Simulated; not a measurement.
# H on AlNi (110)

Aim: for AlNi, cut and relax a (110) slab, then compare the adsorption sites of H.

Program: an electronic-structure code. Level of theory: DFT LDA, scalar-relativistic, plane waves, PAW. These are calculated values, not measurements.

2 further runs of the same task are left out: 2 set aside as unsound or not needed.

### Step 1. The starting structure

Symmetry: Pm-3m, No. 221, cubic system. Conventional cell: a = 2.833 Å, b = 2.833 Å, c = 2.833 Å, α = 90.00°, β = 90.00°, γ = 90.00°. Al (site symmetry m-3m) has 8 Ni at 2.45 Å as nearest neighbours. Around Ni (site symmetry m-3m) lie 8 Al at 2.45 Å.

Structure file:

```cif
data_structure
_symmetry_space_group_name_H-M 'Pm-3m'
_symmetry_Int_Tables_number 221
_cell_length_a 2.8326
_cell_length_b 2.8326
_cell_length_c 2.8326
_cell_angle_alpha 90.000
_cell_angle_beta 90.000
_cell_angle_gamma 90.000
_cell_volume 22.73
loop_
_atom_site_label
_atom_site_type_symbol
_atom_site_symmetry_multiplicity
_atom_site_Wyckoff_symbol
_atom_site_fract_x
_atom_site_fract_y
_atom_site_fract_z
_atom_site_occupancy
Al1 Al 1 a 0.00000 0.00000 0.00000 1
Ni1 Ni 1 b 0.50000 0.50000 0.50000 1
```

It is the result of an earlier relaxation at this level (volume 11.36 Å³/atom; gap on the mesh: none (metal)).

### Step 2. Cutting the slab

Planes are indexed in the bulk's conventional cell (Pm-3m (No. 221)), a = 2.833 Å, b = 2.833 Å, c = 2.833 Å, α = 90.00°, β = 90.00°, γ = 90.00°.

A (110) slab, 6.0 Å thick as cut, with 17 Å of vacuum, in a 2×1 surface cell; its outer planes are AlNi (top) and AlNi (bottom).

The slab as cut. Layers, bottom to top:

```csv
plane,atoms per cell,height over the lowest (Å)
1,Al2Ni2,0.00
2,Al2Ni2,2.00
3,Al2Ni2,4.01
4,Al2Ni2,6.01
```

### Step 3. The clean surface, relaxed

File input.yaml:

```yaml
crystal:
  lattice:
    - [5.6652330149, 0.0, 0.0]
    - [0.0, 4.0059246819, 0.0]
    - [0.0, 0.0, 23.0088870228]
  atoms:
    - { symbol: Al, position: [0.0, 0.5, 0.3694224754] }
    - { symbol: Al, position: [0.5, 0.5, 0.3694224754] }
    - { symbol: Ni, position: [0.25, 0.0, 0.3694224754] }
    - { symbol: Ni, position: [0.75, 0.0, 0.3694224754] }
    - { symbol: Al, position: [0.0, 0.0, 0.4564741585] }
    - { symbol: Al, position: [0.5, 0.0, 0.4564741585] }
    - { symbol: Ni, position: [0.25, 0.5, 0.4564741585] }
    - { symbol: Ni, position: [0.75, 0.5, 0.4564741585] }
    - { symbol: Al, position: [0.0, 0.5, 0.5435258415] }
    - { symbol: Al, position: [0.5, 0.5, 0.5435258415] }
    - { symbol: Ni, position: [0.25, 0.0, 0.5435258415] }
    - { symbol: Ni, position: [0.75, 0.0, 0.5435258415] }
    - { symbol: Al, position: [0.0, 0.0, 0.6305775246] }
    - { symbol: Al, position: [0.5, 0.0, 0.6305775246] }
    - { symbol: Ni, position: [0.25, 0.5, 0.6305775246] }
    - { symbol: Ni, position: [0.75, 0.5, 0.6305775246] }
basis:
  ecutwfc: 420
kpoints:
  mp_grid: { grid: [5, 7, 1] }
hamiltonian:
  xc: lda
scf:
  occupations: { method: gaussian, width: 0.1 }
output:
  forces: true
  eigenvalues: true
  write_density: true
  write_potential: true
  elf: true
  volumetric_format: npy
relax:
  adjacent_minimum: "off"
  f_tol: 0.03
  max_steps: 70
  constraints: [{ sites: [0, 1, 2, 3, 4, 5, 6, 7] }]
efield:
  axis: 3
  dipole_correction: true
```

Launch:

```
$ dft run input.yaml --threads 2 --pin off --max-ram 5120MiB --backend cpu --events-out ev --progress --plain --runs-dir out
```

What it wrote:

```text
Warning: RAYON_NUM_THREADS=2 ignored (pool sized by the plan → 2); use --threads N
Engine: dft, aarch64-unknown-linux-gnu
Pseudopotentials: kind: paw
Pseudopotential: Al, paw, valence charge 3, recommended cutoff 420 eV (normal), Al.paw
Pseudopotential: Ni, paw, valence charge 18, recommended cutoff 420 eV (normal), Ni.paw
Functional definition: SPW92
  exchange = slater_x
  correlation = pw_c
Crystal: 16 atoms, lattice volume = 522.175 Å³
Basis set: ecut = 420 eV, 10279 PW (Γ)
Bands: 101, of which v1, the nominal top of the filled ones, is band 84 counted from 1 (83 counted from 0)
Symmetry: 8 space group operations
k-points: 12 of 35
Non-local potential: Al, projectors of the file, l = 0: 2, l = 1: 2, l = 2: 1
Non-local potential: Ni, projectors of the file, l = 0: 3, l = 1: 2, l = 2: 3, l = 3: 1
PAW form: soft (Blöchl's): semilocal exchange-correlation on the pseudo side does not see the compensation charge
PAW frozen core: Al, regenerated for the run's functional, and the local potential with it (the file was generated under x = pbe(κ = 0.804, μ = 0.2195149727645171), c = pbe(β = 0.06672455060314922))
PAW frozen core: Ni, regenerated for the run's functional, and the local potential with it (the file was generated under x = pbe(κ = 0.804, μ = 0.2195149727645171), c = pbe(β = 0.06672455060314922))
PAW one-centre angular grid: Al, 110 points (default); XC on 64 Gauss nodes
PAW one-centre angular grid: Ni, 590 points (default); XC on 64 Gauss nodes
Initial density: superposition of atomic densities (neutral atoms: chi_scale 0, normalization atom), corrected by the library's trained network
Initial wavefunctions: pseudopotential atomic-orbital guess
Functional: x = slater, c = lda
SCF iter   1: F=—  HF=-50295.678826 eV  |F-HF|=—  |Δ(HF+E_count)|=         —  Δρ=1.05e-2  dr2=3.75e-1  ethr=1.77e-3  p=0.000 e·Å  D=8.10e-14 V/Å  ΔV_dip=-0.00 eV  dr2_dipole=1.29e-8  V_vac-E_F(+/−)=5.15/5.15 eV  ⟨swp⟩=10.5  Hψ=6110  notcnv=0  defer=11
efield: sawtooth ramp at fractional position 0.9500 (placed from the atoms, in the widest stretch of the axis that holds none; the zero of the levels goes with the place), width 0.1000; the density the first Hamiltonian is built on has a dipole p = 0.000 e·Å; the dipole correction subtracts the counter field D = 8.10e-14 V/Å, which shifts the + side's vacuum level by -0.00 eV against the − side's; the planar-averaged density in the ramp window peaks in size at 4.3e-5 e/Å³
preconditioner: auto → LDOS  [metal: Δε(μ)=0.064 eV  Ē_g=5.986 eV  σ=0.100 eV  W_gap=0.34  n_scr=110 (ndim 8)  ℏωp=16.6 eV  f_vac=0.575  D(μ)=12.38/eV (n_scr^D=78)  β→1.0]
SCF iter   2: F=—  HF=-50295.744976 eV  |F-HF|=—  |Δ(HF+E_count)|=   6.61e-2  Δρ=1.53e-2  dr2=6.80e-1  ethr=2.23e-4  p=0.000 e·Å  D=3.67e-5 V/Å  ΔV_dip=-0.00 eV  dr2_dipole=6.13e-7  V_vac-E_F(+/−)=5.13/5.13 eV  ⟨swp⟩=2.2  Hψ=2444  notcnv=0  defer=124
SCF iter   3: F=—  HF=-50295.645776 eV  |F-HF|=—  |Δ(HF+E_count)|=   9.92e-2  Δρ=2.45e-3  dr2=2.13e-2  ethr=2.23e-4  p=0.000 e·Å  D=6.76e-6 V/Å  ΔV_dip=-0.00 eV  dr2_dipole=1.31e-7  V_vac-E_F(+/−)=5.12/5.12 eV  ⟨swp⟩=2.4  Hψ=1928  notcnv=0  defer=124
SCF iter   4: F=—  HF=-50295.641566 eV  |F-HF|=—  |Δ(HF+E_count)|=   4.21e-3  Δρ=4.25e-4  dr2=1.52e-3  ethr=1.27e-5  p=0.000 e·Å  D=3.05e-6 V/Å  ΔV_dip=-0.00 eV  dr2_dipole=5.54e-8  V_vac-E_F(+/−)=5.11/5.11 eV  ⟨swp⟩=2.2  Hψ=1954  notcnv=0  defer=124
SCF iter   5: F=—  HF=-50295.641756 eV  |F-HF|=—  |Δ(HF+E_count)|=   1.91e-4  Δρ=4.85e-4  dr2=1.21e-3  ethr=9.05e-7  p=0.000 e·Å  D=4.70e-7 V/Å  ΔV_dip=-0.00 eV  dr2_dipole=1.16e-9  V_vac-E_F(+/−)=5.11/5.11 eV  ⟨swp⟩=2.5  Hψ=2383  notcnv=0  defer=123
SCF iter   6: F=—  HF=-50295.641731 eV  |F-HF|=—  |Δ(HF+E_count)|=   2.53e-5  Δρ=2.30e-4  dr2=2.67e-4  ethr=7.22e-7  p=-0.000 e·Å  D=-1.30e-7 V/Å  ΔV_dip=0.00 eV  dr2_dipole=9.94e-10  V_vac-E_F(+/−)=5.12/5.12 eV  ⟨swp⟩=1.7  Hψ=1271  notcnv=0  defer=123
SCF iter   7: F=-50295.641726 eV  HF=-50295.641729 eV  |F-HF|=3.28e-6  |Δ(HF+E_count)|=   1.94e-6  Δρ=3.15e-5  dr2=3.96e-6  ethr=1.34e-8  p=0.000 e·Å  D=3.86e-7 V/Å  ΔV_dip=-0.00 eV  dr2_dipole=4.67e-10  V_vac-E_F(+/−)=5.12/5.12 eV  ⟨swp⟩=29.0  Hψ=15068  notcnv=0
SCF 1 converged in 7 iterations: F = -50295.641726 eV  dr2 = 3.96e-6
relax step   1: F+E_penalty+E_count = -50295.64172560 eV  Δ(F+E_penalty+E_count) = +0.000e0 eV  max|allowed force component| = 8.041e-1 eV/Å  Δτ_max = 0.0000 Å  (7 SCF iters, dr2 threshold 2.25e-5 eV, accepted)
[... 13 lines left out ...]
relax step   2: F+E_penalty+E_count = -50295.73862401 eV  Δ(F+E_penalty+E_count) = -9.690e-2 eV  max|allowed force component| = 5.162e-1 eV/Å  Δτ_max = 0.0563 Å  (7 SCF iters, dr2 threshold 4.04e-5 eV, accepted)
[... 10 lines left out ...]
relax step   3: F+E_penalty+E_count = -50295.79750451 eV  Δ(F+E_penalty+E_count) = -5.888e-2 eV  max|allowed force component| = 1.142e-1 eV/Å  Δτ_max = 0.0923 Å  (7 SCF iters, dr2 threshold 1.67e-5 eV, accepted)
[... 12 lines left out ...]
relax step   4: F+E_penalty+E_count = -50295.79922990 eV  Δ(F+E_penalty+E_count) = -1.725e-3 eV  max|allowed force component| = 4.291e-2 eV/Å  Δτ_max = 0.0194 Å  (9 SCF iters, accepted)
[... 11 lines left out ...]
relax step   5: F+E_penalty+E_count = -50295.79949379 eV  Δ(F+E_penalty+E_count) = -2.639e-4 eV  max|allowed force component| = 4.075e-3 eV/Å  Δτ_max = 0.0045 Å  (8 SCF iters, accepted)
WARN: The output density's exchange-correlation potential varies sharply where the density is thin. Do not read a vacuum level from v_tot or v_xc, or from such a field of the output density. On a cell that repeats whose density bears no net charge and no dipole along the vacuum's axis use v_es (v_loc + v_h of the components); under efield.dipole_correction with no amplitude use v_es + v_field, which holds any external_charges[].barrier, or the levels of the report's work_function block, which leave it out; under a non-zero efield.amplitude the vacuum is tilted and has no level; on a cell that repeats and bears such a dipole with no correction it is tilted too, and efield.dipole_correction with no amplitude gives each side of its ramp a level where efield: is served; in a cell that repeats whose density bears a net charge (total_charge, or a fill off its count) it is curved and has none; of a slab under crystal.periodic whose density bears no net charge use v_es, which has a level on each side, short of where the two are joined; of another it falls or rises all the way out and has none; of a slab beside external_charges read slab_vacuum_level instead, which it has where they leave it neutral. The grid or the basis barely resolves most such structure, and the values can differ between equally converged runs; as a rule a tighter scf.convergence.dr2_threshold does not remove it. Where the density itself ripples (under the LDA too) a higher basis.ecutwfc lessens it. The files hold the spikes' plane waves up to the density's cutoff. Files: v_tot_of_output_density and the like, and their columns of v_z.tsv (output.write_potential); v_xc_of_output_density and the like, and their columns of v_comp_z.tsv (output.write_potential_components). Measured: with its Gaussian average of σ = 0.25 Å subtracted twice, the exchange-correlation potential is over 0.1 eV at 102 of the grid points where the equally averaged density (valence and model cores) is under 1e-3 e/Å³, and 0.157 eV at the most among them, at an averaged density of 5.2e-6 e/Å³. The input density's (outcome.potential() and, of a run that writes arrays, v_tot and v_xc) is over 0.1 eV, so measured, at 96 points of its own thin density, 0.157 eV at the most. See output.write_potential in the manual, Limitations
SCF converged after 8 iterations
Free energy (F): -50295.799494 eV
Harris-Foulkes:  -50295.799494 eV  (|F-HF|=3.06e-8)
Internal energy: -50295.733860 eV  (E = F + TS)
E sigma→0 (E₀):  -50295.766677 eV
Entropy (-TS):   -0.065634 eV (-4.102 meV/atom)
Fermi energy:    1.815436 eV
Dipole field:    D = 0.007911 V/Å  (p = 0.022829 e·Å, saw-weighted, corrected)
Work function:   Φ+ = 4.9375 eV   Φ− = 5.1195 eV
Levels:          The Fermi level and band energies are counted from a zero that moves with the ramp; work functions are not
--- Per-component energies (eV) ---
  E_band       = -4680.140867
  E_kinetic    = 2490.725490
  E_local      = -225665.765094  (includes V_loc(G=0)·N_el)
  E_nonlocal   = 5214.329407
  E_hartree    = 109343.244651
  E_xc         = -999.751146
  E_vxc        = -1121.102786  (∫ρ·V_xc dr)
  E_paw        = -16077.416595  (= ΣΔE_a)
  E_vpaw       = -4284.865536  (= ΣTr[D̂ρ^β])
  E_aug_tail   = 0.003440  (compensation charges beyond the density's cutoff)
  E_efield     = 0.000090  (sawtooth field / dipole correction)
  E_vefield    = 0.042705  (∫n·V_field dr)
  E_ewald      = 75394.977202
  E_core_change = 3.918696  (= ΣΔE_core)
  E_smearing   = -0.065634  (= −TS)
  E_closure    = 0.000000  (closes the sum)
  Σ components = -50295.799494   (vs F -50295.799494, Δ=0.00e0)
--- Forces (eV/Å), atoms counted from 1 ---
  atom   1  Al    -0.00000000     0.00000000    -0.57513363
  atom   2  Al    -0.00000000    -0.00000000    -0.57513363
  atom   3  Ni     0.00000000     0.00000000     0.81371171
  atom   4  Ni     0.00000000     0.00000000     0.81371171
  atom   5  Al    -0.00000000     0.00000000    -0.53496851
  atom   6  Al    -0.00000000     0.00000000    -0.53496851
  atom   7  Ni     0.00000000     0.00000000     0.29850904
  atom   8  Ni    -0.00000000     0.00000000     0.29850904
  atom   9  Al    -0.00000000    -0.00000000     0.00236760
  atom  10  Al    -0.00000000    -0.00000000     0.00236760
  atom  11  Ni     0.00000000     0.00000000    -0.00407534
  atom  12  Ni     0.00000000     0.00000000    -0.00407534
  atom  13  Al    -0.00000000     0.00000000     0.00111749
  atom  14  Al    -0.00000000     0.00000000     0.00111749
  atom  15  Ni     0.00000000    -0.00000000    -0.00141550
  atom  16  Ni     0.00000000    -0.00000000    -0.00141550
  max |Σ_I F_I| component: 2.26e-4 eV/Å
--- Band table (eV; the first three rows and the last of 12) ---
  k-point 0: bands = ["-100.8157", "-100.8138", "-100.7870", "-100.7851", "-100.4520", "-100.4501", "-100.3362", "-100.3343", "-61.6863", "-61.6780", "-61.6755", "-61.6574", "-61.6452", "-61.6427", "-61.6411", "-61.6394", "-61.6387", "-61.6210", "-61.6187", "-61.6107", "-61.4015", "-61.3992", "-61.3025", "-61.3002", "-61.2763", "-61.2480", "-61.2158", "-61.2135", "-61.1714", "-61.1434", "-61.0710", "-61.0687", "-9.1245", "-7.6130", "-5.6056", "-4.8863", "-4.7455", "-3.9067", "-3.8777", "-3.3687", "-2.9803", "-2.2958", "-2.2852", "-2.1143", "-2.0255", "-1.7600", "-1.6426", "-1.6142", "-1.3774", "-1.3761", "-1.1878", "-1.0410", "-1.0271", "-0.8839", "-0.6704", "-0.5504", "-0.5168", "-0.3872", "-0.3723", "-0.3481", "-0.3270", "-0.3195", "-0.1340", "-0.0831", "-0.0560", "-0.0087", "0.0292", "0.1559", "0.1941", "0.2496", "0.2900", "0.3558", "0.4231", "0.4653", "0.5055", "0.5157", "0.6117", "0.7201", "0.7580", "0.7836", "1.0296", "1.2001", "1.5079", "1.8272", "2.0944", "2.7461", "3.4711", "3.9748", "4.0501", "4.5864", "4.7593", "4.9053", "5.3111", "5.8300", "5.8706", "6.0441", "6.1282", "6.2341", "6.4192", "6.8223", "7.0860"]
[... 3 lines left out ...]
--- Relaxed structure (5 steps of the walk, 5 accepted, 0 SCFs on fresh bases) ---
  F+E_penalty+E_count = -50295.79949379 eV   max|allowed force component| = 4.075e-3 eV/Å
  atoms:
    - { symbol: Al, position: [0.0, 0.5, 0.3694224754] }
    - { symbol: Al, position: [0.5, 0.5, 0.3694224754] }
    - { symbol: Ni, position: [0.25, 0.0, 0.3694224754] }
    - { symbol: Ni, position: [0.75, 0.0, 0.3694224754] }
    - { symbol: Al, position: [0.0, 0.0, 0.4564741585] }
    - { symbol: Al, position: [0.5, 0.0, 0.4564741585] }
    - { symbol: Ni, position: [0.25, 0.5, 0.4564741585] }
    - { symbol: Ni, position: [0.75, 0.5, 0.4564741585] }
    - { symbol: Al, position: [-4.249449976995411e-36, 0.5, 0.5432484161005866] }
    - { symbol: Al, position: [0.5, 0.5, 0.5432484161005866] }
    - { symbol: Ni, position: [0.25, 7.512037237499356e-37, 0.5422402727835008] }
    - { symbol: Ni, position: [0.75, -3.756018618749678e-37, 0.5422402727835008] }
    - { symbol: Al, position: [5.452044320485112e-33, -2.6292130331247745e-36, 0.6335591996929612] }
    - { symbol: Al, position: [0.5, -2.6292130331247745e-36, 0.6335591996929612] }
    - { symbol: Ni, position: [0.25, 0.5, 0.6249228550574981] }
    - { symbol: Ni, position: [0.75, 0.5, 0.6249228550574981] }
```

It took 4.6 min on 2 threads of Arm Neoverse V1, shared host; peak memory 1.1 GiB.

Relaxation path:

```
step  E - E(step 1) (eV/cell)  largest force component (eV/Å)
   1                   0.0000                          0.8041
   2                  -0.0969                          0.5162
   3                  -0.1558                          0.1142
   4                  -0.1575                          0.0429
   5                  -0.1578                          0.0041
```

Step 1 is the start.

A dipole layer in the vacuum cancels the field that periodic copies would set up if the slab's two faces differ.

Atoms 1, 2, 3, 4, 5, 6, 7, 8, counted from 1, stay fixed.

From the log: work function 4.94 eV (top face), 5.12 eV (bottom face); dipole along +c 0.023 e·Å per cell.

Plane-averaged electrostatic potential energy of an electron across the slab, counted from the Fermi level:

z (Å), V (eV) and a bar:
```
     2.59       5.12 ##############################
     2.88       5.12 ##############################
     3.45       5.12 ##############################
     3.74       5.12 ##############################
     4.03       5.12 ##############################
     4.31       5.12 ##############################
     4.89       5.11 ##############################
     5.18       5.11 ##############################
     5.46       5.10 ##############################
     5.75       5.07 ##############################
     6.33       4.91 ##############################
     6.62       4.67 #############################
     6.90       4.18 #############################
     7.19       3.19 ###########################
     7.77      -3.31 #################
     8.05      -9.60 #######
     8.34     -13.52 #
     8.92     -10.34 ######
     9.20      -4.76 ###############
     9.49      -1.78 ###################
     9.78      -4.56 ###############
    10.35     -13.97 
    10.64     -14.06 
    10.93     -10.52 ######
    11.22      -4.89 ##############
    11.79      -5.30 ##############
    12.08     -10.96 #####
    12.37     -14.18 
    12.65     -13.70 #
    13.23      -4.14 ################
    13.52      -2.01 ###################
    13.81      -6.08 #############
    14.09     -11.85 ####
    14.67     -12.34 ###
    14.96      -7.82 ##########
    15.24      -2.61 ##################
    15.82       3.02 ###########################
    16.11       4.00 ############################
    16.39       4.48 #############################
    16.68       4.72 #############################
    17.26       4.89 ##############################
    17.54       4.91 ##############################
    17.83       4.93 ##############################
    18.12       4.93 ##############################
    18.69       4.94 ##############################
    18.98       4.94 ##############################
    19.27       4.94 ##############################
    19.56       4.94 ##############################
    20.13       4.94 ##############################
    20.42       4.94 ##############################
```

Density in a lattice plane of the grid's cell (edges 5.67 and 23.01 Å, at 0.000 of the third edge), which holds Ni and Al.

Ten even steps from '0' (0.00 e/Å³) to '9' (8.58 e/Å³):
```
000000
000000
000000
000000
000000
000000
000000
000000
099099
000000
000000
011011
033033
000000
000000
000000
000000
000000
000000
000000
```
Columns run along the first of these edges and rows up along the second, over one cell in 6 and 20 even steps from the bottom left corner. Atoms in the plane (fractional): Ni at (0.25, 0.37), Ni at (0.75, 0.37), Al at (0.00, 0.46), Al at (0.50, 0.46), Ni at (0.25, 0.54), Ni at (0.75, 0.54), Al at (0.00, 0.63), Al at (0.50, 0.63).

ELF in the same plane.

Values, 12 rows by 6 columns:
```
0.00 0.00 0.00 0.00 0.00 0.00
0.00 0.00 0.00 0.00 0.00 0.00
0.04 0.03 0.03 0.03 0.03 0.03
0.27 0.61 0.61 0.28 0.61 0.61
0.43 0.24 0.24 0.43 0.24 0.24
0.50 0.28 0.28 0.50 0.28 0.28
0.45 0.35 0.35 0.45 0.35 0.35
0.36 0.16 0.16 0.35 0.16 0.16
0.03 0.02 0.02 0.03 0.02 0.02
0.00 0.00 0.00 0.00 0.00 0.00
0.00 0.00 0.00 0.00 0.00 0.00
0.00 0.00 0.00 0.00 0.00 0.00
```
Columns run along the first of these edges and rows up along the second, over one cell in 6 and 12 even steps from the bottom left corner. Atoms in the plane (fractional): Ni at (0.25, 0.37), Ni at (0.75, 0.37), Al at (0.00, 0.46), Al at (0.50, 0.46), Ni at (0.25, 0.54), Ni at (0.75, 0.54), Al at (0.00, 0.63), Al at (0.50, 0.63).

Both are smooth fields of the valence electrons: close to the nuclei they are not physical.

The highest ELF values outside the cores: 0.72 beside Al, off the lines to its neighbours, 1.1 Å from Al; 0.52 in the shell around Al, 1.0 Å from Al; 0.52 on the Al–Ni line, 1.0 Å from Al.

(Continued in part 2 of 4.)
